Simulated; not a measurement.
# TaTiAlC: energies, forces and stress near the listed structure, part 2 of 2

A set of self-consistent runs on TaTiAlC under further strains and shifts, swapped elements, distortions that keep the symmetry, to map its energy surface near the listed cell.

DFT PBE, scalar-relativistic, plane waves, PAW.

### 7 One element swapped, cell strained: Ti → Fe

The input, input.yaml:

```yaml
crystal:
  lattice:
    - [2.8746205458, 0.0, 0.0]
    - [-1.4373102729, 2.4894944189, 0.0]
    - [0.0, 0.0, 12.8828847217]
  atoms:
    - { symbol: Fe, position: [0.6666666667, 0.3333333333, 0.917186], spin: 1.54 }
    - { symbol: Fe, position: [0.3333333333, 0.6666666667, 0.082814], spin: 1.54 }
    - { symbol: Ta, position: [0.3333333333, 0.6666666667, 0.409555] }
    - { symbol: Ta, position: [0.6666666667, 0.3333333333, 0.590445] }
    - { symbol: Al, position: [0.3333333333, 0.6666666667, 0.754405] }
    - { symbol: Al, position: [0.6666666667, 0.3333333333, 0.245595] }
    - { symbol: C, position: [0.0, 0.0, 0.5] }
    - { symbol: C, position: [0.0, 0.0, 0.0] }
basis:
  ecutwfc: 420
kpoints:
  mp_grid: { grid: [12, 12, 4] }
hamiltonian:
  xc: pbe
scf:
  occupations: { method: gaussian, width: 0.1 }
output:
  forces: true
  stress: true
  eigenvalues: true
  populations: true
  write_density: true
  write_potential: true
  elf: true
  volumetric_format: npy
magnetization:
  spin_polarized: true
```

Run with:

```console
$ dft run input.yaml --threads 1 --pin off --max-ram 2560MiB --backend cpu --events-out ev --progress --plain --runs-dir out
```

Output:

```text
Warning: RAYON_NUM_THREADS=1 ignored (pool sized by the plan → 1); use --threads N
Engine: dft, x86_64-unknown-linux-gnu
Pseudopotentials: kind: paw
Pseudopotential: Fe, paw, valence charge 16, recommended cutoff 420 eV (normal), Fe.paw
Pseudopotential: Ta, paw, valence charge 13, recommended cutoff 420 eV (normal), Ta.paw
Pseudopotential: Al, paw, valence charge 3, recommended cutoff 420 eV (normal), Al.paw
Pseudopotential: C, paw, valence charge 4, recommended cutoff 420 eV (normal), C.paw
Functional definition: PBE
  parameter kappa = 0.804
  parameter beta = 0.06672455060314922
  exchange = pbe_x(kappa = kappa, mu = beta*pi^2/3)
  correlation = pbe_c(beta = beta)
Crystal: 8 atoms, lattice volume = 92.194 Å³
Basis set: ecut = 420 eV, 1771 PW (Γ), exchange–correlation on 40×40×180 points (8 copies of the dense FFT grid, shifted against one another)
Bands: 46, of which v1, the nominal top of the filled ones, is band 36 counted from 1 (35 counted from 0)
Symmetry: 12 space group operations
Space group: P-3m1 (ITA 164), of the structure as read, at distance tolerance 4.5e-5 Å
Magnetic group: BNS 164.85 (UNI 1315), of the structure as read, at distance tolerance 4.5e-5 Å
k-points: 69 of 576
Non-local potential: Fe, projectors of the file, l = 0: 3, l = 1: 2, l = 2: 3, l = 3: 1
Non-local potential: Ta, projectors of the file, l = 0: 3, l = 1: 2, l = 2: 2, l = 3: 1
Non-local potential: Al, projectors of the file, l = 0: 2, l = 1: 2, l = 2: 1
Non-local potential: C, projectors of the file, l = 0: 2, l = 1: 2, l = 2: 1
PAW form: soft (Blöchl's): semilocal exchange-correlation on the pseudo side does not see the compensation charge
PAW one-centre angular grid: Fe, 590 points (default); XC on 64 Gauss nodes
PAW one-centre angular grid: Ta, 590 points (default); XC on 64 Gauss nodes
PAW one-centre angular grid: Al, 110 points (default); XC on 64 Gauss nodes
PAW one-centre angular grid: C, 110 points (default); XC on 64 Gauss nodes
Initial density: superposition of atomic densities (chi_scale 0.1, normalization cell, long waves kept (reshape's long-wave potential 0.35 eV rms))
Starting moments: Σ|m| = 3.08 μB on 2 of 8 sites
Initial wavefunctions: pseudopotential atomic-orbital guess
Functional: x = pbe(κ = 0.804, μ = 0.2195149727645171), c = pbe(β = 0.06672455060314922)
SCF iter   1: F=—  HF=-30402.538450 eV  |F-HF|=—  |Δ(HF+E_count)|=         —  Δρ=5.54e-2 (↑3.75e-2 ↓5.54e-2)  dr2=9.61e0  dr2_m=5.10e-1  M=3.370 μB ∫|m|=3.684 μB  β_m=0.30  ethr=3.10e-3  ⟨swp⟩=6.0  Hψ=23486  notcnv=0
Mixer restart at iter 1: flushing history
preconditioner: auto → Kerker (q_TF=auto, 2.618 Å⁻¹)  [metal: Δε(μ)=0.011 eV  Ē_g=7.231 eV  σ=0.100 eV  W_gap=0.06  n_scr=28 (ndim 8)  ℏωp=24.5 eV  f_vac=0.000  D(μ)=3.55/eV (n_scr^D=28)]
spin=Collinear: Kerker preconditioning applied to the charge; magnetization (m = ρ↑ − ρ↓) channel mixes plain (no charge-response kernel on spin).
SCF iter   2: F=—  HF=-30401.100947 eV  |F-HF|=—  |Δ(HF+E_count)|=    1.44e0  Δρ=2.76e-2 (↑2.76e-2 ↓2.62e-2)  dr2=2.74e0  dr2_m=2.16e-1  M=3.250 μB ∫|m|=3.600 μB  β_m=0.45  ethr=3.10e-3  ⟨swp⟩=2.1  Hψ=11164  notcnv=0  defer=292
SCF iter   3: F=—  HF=-30402.102977 eV  |F-HF|=—  |Δ(HF+E_count)|=    1.00e0  Δρ=9.52e-3 (↑9.02e-3 ↓9.52e-3)  dr2=3.86e-1  dr2_m=1.27e-2  M=3.046 μB ∫|m|=3.455 μB  β_m=0.50  ethr=3.10e-3  ⟨swp⟩=2.5  Hψ=10599  notcnv=0  defer=290
SCF iter   4: F=—  HF=-30402.475002 eV  |F-HF|=—  |Δ(HF+E_count)|=   3.72e-1  Δρ=1.17e-2 (↑5.33e-3 ↓1.17e-2)  dr2=6.45e-1  dr2_m=1.72e-2  M=2.923 μB ∫|m|=3.348 μB  β_m=0.75  ethr=5.36e-4  ⟨swp⟩=2.1  Hψ=8685  notcnv=0  defer=251
SCF iter   5: F=—  HF=-30402.592001 eV  |F-HF|=—  |Δ(HF+E_count)|=   1.17e-1  Δρ=4.77e-3 (↑2.96e-3 ↓4.77e-3)  dr2=3.78e-1  dr2_m=9.83e-4  M=2.866 μB ∫|m|=3.293 μB  β_m=0.82  ethr=5.36e-4  ⟨swp⟩=2.0  Hψ=9138  notcnv=0  defer=254
SCF iter   6: F=—  HF=-30402.576302 eV  |F-HF|=—  |Δ(HF+E_count)|=   1.57e-2  Δρ=2.11e-3 (↑2.11e-3 ↓1.43e-3)  dr2=1.79e-2  dr2_m=1.88e-3  M=2.916 μB ∫|m|=3.355 μB  β_m=0.91  ethr=5.24e-4  ⟨swp⟩=1.7  Hψ=7643  notcnv=0  defer=240
SCF iter   7: F=—  HF=-30402.573418 eV  |F-HF|=—  |Δ(HF+E_count)|=         —  Δρ=3.15e-4 (↑3.15e-4 ↓3.15e-4)  dr2=2.28e-3  dr2_m=8.25e-6  M=2.924 μB ∫|m|=3.379 μB  β_m=0.91  ethr=2.48e-5  ⟨swp⟩=2.0  Hψ=7855  notcnv=0  defer=251
SCF iter   8: F=—  HF=-30402.573589 eV  |F-HF|=—  |Δ(HF+E_count)|=   1.70e-4  Δρ=1.56e-4 (↑1.56e-4 ↓1.56e-4)  dr2=1.61e-4  dr2_m=7.05e-7  M=2.929 μB ∫|m|=3.388 μB  β_m=0.95  ethr=3.16e-6  ⟨swp⟩=1.7  Hψ=7100  notcnv=0  defer=243
SCF iter   9: F=—  HF=-30402.573577 eV  |F-HF|=—  |Δ(HF+E_count)|=   1.22e-5  Δρ=8.39e-5 (↑1.70e-5 ↓8.39e-5)  dr2=2.05e-5  dr2_m=1.54e-6  M=2.931 μB ∫|m|=3.391 μB  β_m=0.96  ethr=2.23e-7  ⟨swp⟩=1.5  Hψ=6664  notcnv=0  defer=243
SCF iter  10: F=—  HF=-30402.573549 eV  |F-HF|=—  |Δ(HF+E_count)|=   2.73e-5  Δρ=2.41e-5 (↑7.44e-6 ↓2.41e-5)  dr2=3.28e-6  dr2_m=7.97e-8  M=2.931 μB ∫|m|=3.391 μB  β_m=0.98  ethr=2.85e-8  ⟨swp⟩=1.1  Hψ=6382  notcnv=0  defer=243
SCF iter  11: F=—  HF=-30402.573549 eV  |F-HF|=—  |Δ(HF+E_count)|=   1.25e-7  Δρ=1.20e-5 (↑5.80e-6 ↓1.20e-5)  dr2=5.25e-7  dr2_m=9.29e-9  M=2.931 μB ∫|m|=3.390 μB  β_m=0.86  ethr=4.55e-9  ⟨swp⟩=1.1  Hψ=6359  notcnv=0  defer=243
SCF iter  12: F=—  HF=-30402.573549 eV  |F-HF|=—  |Δ(HF+E_count)|=   1.21e-8  Δρ=1.58e-6 (↑1.58e-6 ↓9.05e-7)  dr2=3.44e-9  dr2_m=4.10e-10  M=2.930 μB ∫|m|=3.390 μB  β_m=0.81  ethr=7.29e-10  ⟨swp⟩=2.0  Hψ=7882  notcnv=0  defer=243
SCF iter  13: F=-30402.573549 eV  HF=-30402.573549 eV  |F-HF|=1.35e-9  |Δ(HF+E_count)|=   1.07e-9  Δρ=5.83e-7 (↑5.65e-7 ↓5.83e-7)  dr2=1.39e-9  dr2_m=9.08e-12  M=2.930 μB ∫|m|=3.390 μB  ethr=4.78e-12  ⟨swp⟩=11.6  Hψ=37735  notcnv=0
SCF 1 converged in 13 iterations: F = -30402.573549 eV  dr2 = 1.39e-9
SCF converged after 13 iterations
Magnetization: 2.9305 μB (37.4652 up, 34.5348 down)
Absolute magnetization: 3.3916 μB (∫|ρ↑−ρ↓|, with the PAW one-centre terms)
Spin contamination: 0.1179 ħ² per cell (⟨S²⟩ above its minimum at these occupations)
Per-site moments (μB) at R_I (Å): [(1.3925735860005781, 0.8138616521362596), (1.3925735860005781, 0.8138616521362595), (0.010934188121734283, 0.8364859945896118), (0.010934188121734327, 0.8364859945896118), (-0.001514965866154472, 1.1031782323324744), (-0.001514965866154875, 1.1031782323324746), (0.0014611641459367254, 0.8364859945896118), (-0.09075844985450843, 0.8138616521362595)]
Free energy (F): -30402.573549 eV
Harris-Foulkes:  -30402.573549 eV  (|F-HF|=1.35e-9)
Internal energy: -30402.557993 eV  (E = F + TS)
E sigma→0 (E₀):  -30402.565771 eV
Entropy (-TS):   -0.015556 eV (-1.945 meV/atom)
Fermi energy:    16.987131 eV
--- Per-component energies (eV) ---
  E_band       = -636.275156
  E_kinetic    = 1691.825553
  E_local      = -9394.624872  (includes V_loc(G=0)·N_el)
  E_nonlocal   = 543.999066
  E_hartree    = 4136.639167
  E_xc         = -860.517548
  E_vxc        = -904.931007  (∫ρ·V_xc dr)
  E_paw        = -20661.164198  (= ΣΔE_a)
  E_vpaw       = -845.826591  (= ΣTr[D̂ρ^β])
  E_aug_tail   = 0.001974  (compensation charges beyond the density's cutoff)
  E_ewald      = -5858.717134
  E_smearing   = -0.015556  (= −TS)
  E_closure    = 0.000000  (closes the sum)
  Σ components = -30402.573549   (vs F -30402.573549, Δ=0.00e0)
--- Forces (eV/Å), atoms counted from 1 ---
  atom   1  Fe     0.00000000     0.00000000     0.96196533
  atom   2  Fe    -0.00000000    -0.00000000    -0.96196533
  atom   3  Ta    -0.00000000    -0.00000000    -3.85871194
  atom   4  Ta     0.00000000     0.00000000     3.85871194
  atom   5  Al     0.00000000    -0.00000000     2.00667634
  atom   6  Al    -0.00000000     0.00000000    -2.00667634
  atom   7  C     -0.00000000    -0.00000000     0.00000000
  atom   8  C     -0.00000000     0.00000000     0.00000000
  max |Σ_I F_I| component: 7.40e-17 eV/Å
--- Stress (GPa, compression-positive) ---
       31.934925       0.000000       0.000000
        0.000000      31.934925       0.000000
        0.000000       0.000000      30.601021
  P = ⅓ Tr σ = 31.4903 GPa (314.903 kbar)
--- Band table (eV; the first three rows and the last of 138) ---
  k-point 0 ↑: bands = ["-71.2656", "-71.2492", "-50.5345", "-50.4426", "-37.3600", "-37.3054", "-37.3054", "-37.2876", "-37.2876", "-37.2521", "-18.0003", "-16.9951", "-16.7031", "-16.7031", "-16.6115", "-16.6115", "2.9525", "3.0918", "7.0199", "8.1361", "8.5237", "10.1744", "12.0114", "12.0114", "12.4227", "12.4227", "13.4888", "13.9794", "14.1877", "14.1990", "14.1990", "15.0787", "15.0787", "15.1057", "15.3850", "15.3850", "16.6203", "16.6203", "18.3289", "18.9095", "18.9095", "20.1897", "20.1897", "20.5983", "20.8978", "20.8978"]
  k-point 1 ↑: bands = ["-71.2656", "-71.2492", "-50.5345", "-50.4426", "-37.3600", "-37.3054", "-37.3054", "-37.2876", "-37.2876", "-37.2521", "-18.0003", "-16.9952", "-16.7032", "-16.7032", "-16.6115", "-16.6115", "2.9651", "3.0774", "7.0982", "7.8604", "8.7768", "10.1119", "12.0113", "12.0113", "12.4226", "12.4226", "13.5523", "13.9007", "14.1990", "14.1990", "14.2204", "15.0787", "15.0787", "15.0899", "15.3850", "15.3850", "16.6203", "16.6203", "18.3274", "18.9093", "18.9093", "20.1899", "20.1899", "20.5681", "20.8977", "20.8977"]
  k-point 2 ↑: bands = ["-71.2656", "-71.2492", "-50.5345", "-50.4426", "-37.3600", "-37.3054", "-37.3054", "-37.2876", "-37.2876", "-37.2521", "-18.0003", "-16.9952", "-16.7032", "-16.7032", "-16.6115", "-16.6115", "2.9820", "3.0586", "7.2211", "7.6275", "8.9520", "10.0398", "12.0112", "12.0112", "12.4226", "12.4226", "13.6596", "13.7866", "14.1991", "14.1991", "14.2447", "15.0739", "15.0788", "15.0788", "15.3849", "15.3849", "16.6204", "16.6204", "18.3260", "18.9092", "18.9092", "20.1900", "20.1900", "20.5437", "20.8976", "20.8976"]
  k-point 68 ↓: bands = ["-69.5239", "-69.5239", "-50.3581", "-50.3581", "-35.7241", "-35.7066", "-35.7066", "-35.6797", "-35.5598", "-35.5598", "-17.7940", "-17.6890", "-17.6890", "-17.4306", "-17.0280", "-17.0280", "4.8696", "5.6293", "10.1983", "10.1983", "10.9626", "10.9626", "12.0751", "12.3624", "13.4677", "13.4677", "13.6546", "13.7549", "14.3842", "14.3842", "14.8594", "14.8594", "15.4615", "15.6606", "17.2193", "17.2193", "17.5698", "17.5698", "18.2120", "18.7627", "18.9792", "18.9792", "19.8260", "19.9669", "20.5672", "20.5672"]
--- Löwdin populations: 8 sites ---
  site symbol       q [e]    m [muB]
     0     Fe     15.4075     1.5146
     1     Fe     15.4075     1.5146
     2     Ta     12.5806     0.0319
     3     Ta     12.5806     0.0319
     4     Al      3.2145    -0.0094
     5     Al      3.2145    -0.0094
     6      C      4.5604     0.0052
     7      C      4.6125    -0.1200
  spilling = 0.005861 (of n_electrons = 72.000000)
```

Run time: 1.9 min. Hardware: 1 thread of Intel Xeon at 2.50GHz (Skylake/Cascade Lake), shared host; peak memory 0.72 GiB.

By site:

```csv
atom,moment in the atom's sphere (μB),Löwdin electrons
Fe1,1.39,15.41
Fe2,1.39,15.41
Ta3,0.01,12.58
Ta4,0.01,12.58
Al5,0.00,3.21
Al6,0.00,3.21
C7,0.00,4.56
C8,-0.09,4.61
```

The Löwdin counts miss 0.42 of the 72 electrons, which the atomic orbitals do not span, so they are no charges.

Density in a lattice plane of the grid's cell (edges 2.87 and 12.88 Å, at 0.333 of the third edge), which holds Fe and Ta and Al.

Values in e/Å³, 12 rows by 6 columns:
```
 0.45  0.26  0.45  8.78 33.28  8.75
 0.21  0.19  0.21  0.28  0.36  0.28
 0.21  0.18  0.22  0.23  0.23  0.23
 0.28  0.26  0.28  0.47  0.77  0.47
 0.78  0.36  0.78  4.09  3.34  4.08
 0.60  0.78  0.60  0.42  0.41  0.42
 0.77  1.42  0.78  0.34  0.28  0.34
 0.28  0.27  0.28  0.32  0.34  0.32
 0.22  0.20  0.21  0.10  0.07  0.10
 0.21  0.20  0.21  0.23  0.24  0.23
 0.46  0.83  0.45  0.21  0.16  0.21
 0.52  0.68  0.51  0.34  0.32  0.34
```
Columns run along the first of these edges and rows up along the second, over one cell in 6 and 12 even steps from the bottom left corner. Atoms in the plane (fractional): Fe at (0.67, 0.92), Ta at (0.67, 0.59), Al at (0.67, 0.25).

ELF in the same plane.

Ten even steps from ' ' (0.04) to '@' (0.81):
```
::++::==##==
..--..**@@**
--++--::::::
**++****++**
**--**%%%%%%
**##**++==++
::++::==##==
------%%  %%
::**::##%%##
##%%##::..::
::--::::--::
--++----**--
::..::**@@**
**++****++**
******  ::  
**++**==  ==
--::--**%%**
......::--::
::::::::..::
**%%**::  ::
```
Columns run along the first of these edges and rows up along the second, over one cell in 6 and 20 even steps from the bottom left corner. Atoms in the plane (fractional): Fe at (0.67, 0.92), Ta at (0.67, 0.59), Al at (0.67, 0.25).

Both are smooth fields of the valence electrons: close to the nuclei they are not physical.

Spin density (up less down) in a lattice plane of the grid's cell (edges 2.87 and 12.88 Å, at 0.333 of the third edge), which holds Fe and Ta and Al.

Values in e/Å³, 12 rows by 6 columns:
```
 0.05  0.00  0.05  0.92  3.67  0.92
 0.00 -0.01  0.00  0.01  0.04  0.01
 0.00  0.00  0.00  0.01  0.01  0.01
 0.00  0.00  0.00  0.01  0.02  0.01
 0.00  0.00  0.00  0.00  0.00  0.00
 0.00  0.00  0.00  0.00  0.00  0.00
 0.00  0.00  0.00  0.00  0.00  0.00
 0.00  0.00  0.00  0.00  0.00  0.00
 0.00  0.00  0.00  0.00  0.00  0.00
 0.00  0.00  0.00 -0.01 -0.01 -0.01
 0.05  0.11  0.05  0.00 -0.01  0.00
-0.01 -0.02 -0.01  0.01  0.03  0.01
```
Columns run along the first of these edges and rows up along the second, over one cell in 6 and 12 even steps from the bottom left corner. Atoms in the plane (fractional): Fe at (0.67, 0.92), Ta at (0.67, 0.59), Al at (0.67, 0.25).

The highest ELF values outside the cores: 0.79 beside Al, off the lines to its neighbours, 1.0 Å from Al; 0.77 beside C, off the lines to its neighbours, 0.7 Å from C; 0.76 in the shell around C, 0.6 Å from C.

### 8 Results

This closing draws on all 2 parts.

| step | case | energy (meV/atom) | pressure (GPa) | largest force (eV/Å) | gap on the mesh (eV) |
| --- | --- | --- | --- | --- | --- |
|  | listed cell, run earlier | 0 | -0.6 | 0.18 | 0.00 |
| 2 | a change within the space group | +173.2 | -20.0 | 1.61 | 0.00 |
| 5 | a distortion that keeps the symmetry | +47.0 | -0.4 | 2.30 | 0.00 |
| 7 | one element swapped, cell strained: Ti → Fe | n/a | 31.5 | 3.86 | 0.00 |

Energies are counted from the listed cell, with the smearing taken to zero. Other atoms or functionals have another zero of energy (n/a). A gap of 0.00 means none on the mesh at this level.

What this shows: The listed cell carries -0.6 GPa and forces up to 0.18 eV/Å at this level, so it is not this functional's equilibrium. No comparable point lies below the listed cell. The costliest is step 2, at 173 meV/atom. Among the distorted cells of the listed formula and level the largest force, 2.30 eV/Å, comes in step 5, shared by 2 atoms. The distorted cells of the listed formula and level show no gap on the mesh. Spin-orbit coupling is left out for Ta.
